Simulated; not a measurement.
Crystal: NdHf.

```
Hf Nd
1.0
     3.38268    0.00000    0.00000
    -1.69134    2.92949    0.00000
     0.00000    0.00000    5.59232
Hf Nd
1 1
Cartesian
  0.0000 0.0000 2.7962
  1.6913 0.9765 0.0000
```

The cell comes from a database or a generator and needn't be the stable form of this composition.

Alike in all runs: program unnamed; functional PBE; potentials or basis built-in PAW; cutoff 420 eV (not typed: the program's choice for these potentials); k mesh 9 × 9 × 5; occupations fermi-dirac, width 0.05 eV.

Starts and where they ended:

| start | free energy over the lowest (meV/atom) | net moment (μB) | site or absolute moments (μB) | gap |
| --- | --- | --- | --- | --- |
| no spin polarisation | 709.3 | - | - | none (metal or under the smearing width) |
| collinear spin, ferromagnetic start of up to 3 μB | 0.0 | 3.75 | Hf -0.01; Nd +3.49 | none (metal or under the smearing width) |
| collinear spin, random start of up to 3.38 μB | 0.0 | 3.75 | Hf -0.01; Nd +3.49 | none (metal or under the smearing width) |

Allowing spin polarisation gains 709 meV/atom. A still lower state may exist.

Caveats: without U or exact exchange the f levels are misplaced, which can shift volumes; the magnetic or orbital state may not be the lowest (some runs).

Timing: 3 timed runs behind this (PBE single point; inputs of 2 atoms) took 3.9 to 46 s of wall time each, on 2 threads of Arm Neoverse V1. Launch command: `dft run input.yaml --threads 2 --pin off --max-ram 5632MiB --backend cpu --events-out ev --progress --plain --runs-dir out`. The hosts were shared, so the times are rough. The program was a development build.
